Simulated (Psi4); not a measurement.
**CH2Br2 (dibromomethane) at HF/def2-SVPD**

Aim: the vertical ionisation energy of CH2Br2 (dibromomethane) at HF/def2-SVPD, from 2 runs. 

Program for the calculation: Psi4 1.11.

**What was measured.**

From NIST CCCBDB, for the gas: dipole moment 1.43 D.

The results are compared with them further down.

**1. The system as given**

The species is CH2Br2 (5 atoms), meant as a singlet with charge 0. As SMILES, `BrCBr`. Geometry: relaxed at PBE0-D4/def2-TZVP.

Bond lengths: Br1–C2 1.922 Å, C2–Br3 1.922 Å, C2–H4 1.084 Å, C2–H5 1.084 Å. Angles: Br1–C2–Br3 113.8°, Br1–C2–H4 107.8°, Br1–C2–H5 107.8°, Br3–C2–H4 107.8°, Br3–C2–H5 107.8°, H4–C2–H5 112.1°.

**2. Energy and forces at HF/def2-SVPD**

calc.py

```python
import psi4

psi4.set_memory(2200000000)
psi4.set_num_threads(1)
psi4.set_output_file('run.log', False)

molecule = psi4.geometry("""
0 1
Br    -0.582370    -0.873340     1.500320
C     -0.105050     0.124070    -0.071970
Br     1.613500    -0.344140    -0.794330
H     -0.075830     1.173320     0.198040
H     -0.850250    -0.079900    -0.832070
symmetry c1
no_reorient
no_com
""")

psi4.set_options({
    'basis': 'def2-SVPD',
    'puream': True,
    'e_convergence': 1e-09,
    'd_convergence': 1e-08,
    'scf_type': 'pk',
})

E = psi4.gradient('scf')
print('gradient / Eh bohr^-1')
print(E.np.round(6))
```

On the command line:

```bash
python calc.py
```

run.log (excerpt; [...] marks lines left out):

```text
[...]
  Running in c1 symmetry.
[...]
  Nuclear repulsion =  353.005280586444883
[...]
  Multiplicity = 1
[...]
  Nalpha       = 39
  Nbeta        = 39
[...]
    Number of basis functions: 118
[...]
   @RHF iter   1: -5182.82220761988356   -3.23011e+00   1.27159e-02 ADIIS/DIIS
[...]
   @RHF iter  11: -5183.20000372806771   -1.18234e-11   6.72938e-09 DIIS
[...]
    Orbital Energies [Eh]
    ---------------------
    Doubly Occupied:
       1A   -489.991886     2A   -489.991869     3A    -65.159181
       4A    -65.159171     5A    -58.531386     6A    -58.531373
       7A    -58.529707     8A    -58.529699     9A    -58.529666
      10A    -58.529657    11A    -11.362621    12A     -9.850136
      13A     -9.850126    14A     -7.466942    15A     -7.466932
      16A     -7.457671    17A     -7.457661    18A     -7.457481
      19A     -7.457472    20A     -3.209756    21A     -3.209737
      22A     -3.205558    23A     -3.205544    24A     -3.205363
      25A     -3.205353    26A     -3.195080    27A     -3.195080
      28A     -3.195071    29A     -3.195071    30A     -1.119264
      31A     -1.016442    32A     -0.872746    33A     -0.667443
      34A     -0.581791    35A     -0.544889    36A     -0.433306
[...]
  @RHF Final Energy: -5183.20000372806771
   => Energetics <=
    Nuclear Repulsion Energy =            353.0052805864448828
    One-Electron Energy =               -7920.7619815564539749
    Two-Electron Energy =                2384.5566972419410376
    Total Energy =                      -5183.2000037280677134
[...]
 Multipole Moments:
 ------------------------------------------------------------------------------------
     Multipole            Electronic (a.u.)      Nuclear  (a.u.)        Total (a.u.)
 ------------------------------------------------------------------------------------
 L = 1.  Multiply by 2.5417464519 to convert [e a0] to [Debye]
 Dipole X            :        -65.6412411           65.2582335           -0.3830076
 Dipole Y            :         77.5039513          -77.0516175            0.4523338
 Dipole Z            :        -44.9426729           44.6803066           -0.2623663
 Magnitude           :                                                    0.6481796
[...]
  -Total Gradient:
     Atom            X                  Y                   Z
    ------   -----------------  -----------------  -----------------
       1        0.000441903562     0.000908127602    -0.001436561769
       2        0.001685129316    -0.001967813711     0.001123373966
       3       -0.001588060643     0.000427210235     0.000674227980
       4        0.000865663431     0.002154120579     0.001329913845
       5       -0.001404635452    -0.001521644804    -0.001690954076
[...]
```

On the terminal:

```text
gradient / Eh bohr^-1
[[ 0.000442  0.000908 -0.001437]
 [ 0.001685 -0.001968  0.001123]
 [-0.001588  0.000427  0.000674]
 [ 0.000866  0.002154  0.00133 ]
 [-0.001405 -0.001522 -0.001691]]
```

Wall time 11 s (1 thread of Intel Xeon 6975P-C (Granite Rapids), shared host); peak memory 0.57 GiB.

**3. The doublet cation, same level**

ch2br2.json

```json
{
 "schema_name": "qcschema_input",
 "schema_version": 1,
 "molecule": {
  "schema_name": "qcschema_molecule",
  "schema_version": 2,
  "symbols": ["Br", "C", "Br", "H", "H"],
  "geometry": [-1.1005198, -1.65037341, 2.8351939, -0.19851573, 0.23445832, -0.13600359, 3.0490731, -0.65033035, -1.50106615, -0.14329793, 2.21725346, 0.37424136, -1.60673964, -0.15098912, -1.57238442],
  "molecular_charge": 1,
  "molecular_multiplicity": 2,
  "fix_symmetry": "c1"
 },
 "driver": "gradient",
 "model": {
  "method": "hf",
  "basis": "def2-SVPD"
 },
 "keywords": {
  "reference": "uhf",
  "puream": true,
  "e_convergence": 1e-09,
  "d_convergence": 1e-08,
  "scf_type": "pk",
  "maxiter": 100
 }
}
```

On the command line:

```bash
psi4 --qcschema ch2br2.json -n 1 --memory 2200MB
```

stdout (excerpt; [...] marks lines left out):

```text
[...]
  Running in c1 symmetry.
[...]
  Nuclear repulsion =  353.005280983519356
[...]
  Multiplicity = 2
[...]
  Nalpha       = 39
  Nbeta        = 38
[...]
    Number of basis functions: 118
[...]
   @UHF iter   1: -5182.42897492827069   -2.83687e+00   1.24417e-02 ADIIS/DIIS
[...]
   @UHF iter  18: -5182.80580814713267   -3.63798e-12   6.99846e-09 DIIS
[...]
   @S^2 Observed:                7.627479664E-01
[...]
  @UHF Final Energy: -5182.80580814713267
   => Energetics <=
    Nuclear Repulsion Energy =            353.0052809835193557
    One-Electron Energy =               -7900.6150605830534914
    Two-Electron Energy =                2364.8039714524011288
    Total Energy =                      -5182.8058081471326659
  UHF NO Occupations:
  HONO-2 :   37  A 1.9990656
  HONO-1 :   38  A 1.9966145
  HONO-0 :   39  A 1.0000000
  LUNO+0 :   40  A 0.0033855
  LUNO+1 :   41  A 0.0009344
[...]
 Multipole Moments:
 ------------------------------------------------------------------------------------
     Multipole            Electronic (a.u.)      Nuclear  (a.u.)        Total (a.u.)
 ------------------------------------------------------------------------------------
 L = 1.  Multiply by 2.5417464519 to convert [e a0] to [Debye]
 Dipole X            :          2.1761663           -2.6558432           -0.4796769
 Dipole Y            :         -2.5692646            3.1358289            0.5665643
 Dipole Z            :          1.4897394           -1.8184034           -0.3286640
 Magnitude           :                                                    0.8118529
[...]
  -Total Gradient:
     Atom            X                  Y                   Z
    ------   -----------------  -----------------  -----------------
       1        0.001165938711    -0.008669470174     0.009670793051
       2       -0.020506109185     0.024233681960    -0.014068369679
       3        0.011407236078    -0.006193868491    -0.001040604119
       4        0.001516693520    -0.008648577660    -0.000539090177
       5        0.006416240667    -0.000721765635     0.005977271501
[...]
```

The result, in JSON:

```text
{
 "driver": "gradient",
 "model": {
  "method": "hf",
  "basis": "def2-SVPD"
 },
 "success": true,
 "return_result": [0.0011659387108003683, -0.008669470174222399, 0.009670793050666454, -0.020506109185031096, 0.02423368195985401, -0.014068369678765347, 0.011407236078088995, -0.0061938684910797515, -0.0010406041189755522, 0.0015166935202286548, -0.008648577659756906, -0.0005390901765956746, 0.006416240667465323, -0.0007217656349947782, 0.005977271500870129],
 "properties": {
  "calcinfo_nbasis": 118,
  "calcinfo_nmo": 118,
  "calcinfo_nalpha": 39,
  "calcinfo_nbeta": 38,
  "calcinfo_natom": 5,
  "nuclear_repulsion_energy": 353.00528098351936,
  "return_energy": -5182.805808147133,
  "return_gradient": [0.0011659387108003683, -0.008669470174222399, 0.009670793050666454, -0.020506109185031096, 0.02423368195985401, -0.014068369678765347, 0.011407236078088995, -0.0061938684910797515, -0.0010406041189755522, 0.0015166935202286548, -0.008648577659756906, -0.0005390901765956746, 0.006416240667465323, -0.0007217656349947782, 0.005977271500870129],
  "scf_one_electron_energy": -7900.6150605830535,
  "scf_two_electron_energy": 2364.803971452401,
  "scf_dipole_moment": [-0.4796769180310605, 0.5665643441618204, -0.3286639657428667],
  "scf_total_energy": -5182.805808147133,
  "scf_total_gradient": [0.0011659387108003683, -0.008669470174222399, 0.009670793050666454, -0.020506109185031096, 0.02423368195985401, -0.014068369678765347, 0.011407236078088995, -0.0061938684910797515, -0.0010406041189755522, 0.0015166935202286548, -0.008648577659756906, -0.0005390901765956746, 0.006416240667465323, -0.0007217656349947782, 0.005977271500870129],
  "scf_iterations": 18
 }
}
```

Wall time 13 s (1 thread of Intel Xeon 6975P-C (Granite Rapids), shared host); peak memory 0.57 GiB.

**4. Summary of results**

Level: HF/def2-SVPD.

| quantity | value |
| --- | --- |
| singlet CH2Br2: total energy | -5183.20000 Eh |
| singlet CH2Br2: dipole moment | 1.65 D |
| singlet CH2Br2: HOMO energy | -11.10 eV |
| singlet CH2Br2: LUMO energy | 1.74 eV |
| singlet CH2Br2: HOMO–LUMO gap | 12.85 eV |
| singlet CH2Br2: largest force on an atom | 0.145 eV/Å |
| doublet cation: total energy | -5182.80581 Eh |
| doublet cation: HOMO energy (highest over α and β) | -14.99 eV |
| doublet cation: LUMO energy (lowest over α and β) | -10.15 eV |
| doublet cation: ⟨S²⟩ | 0.763 |
| doublet cation: largest force on an atom | 1.786 eV/Å |
| vertical ionisation energy (to the doublet cation) | 10.727 eV |

The vertical ionisation energy comes to 10.73 eV (1035 kJ/mol). −ε(HOMO) before ionisation, 11.10 eV, is 0.38 eV above this ionisation energy. With no_com the log's rotational constants are taken about the origin, not the centre of mass, so they aren't the molecule's. At HF/def2-SVPD: The measured dipole moment is 1.43 D (NIST CCCBDB); the computed value is 0.22 D (15 %) too high.
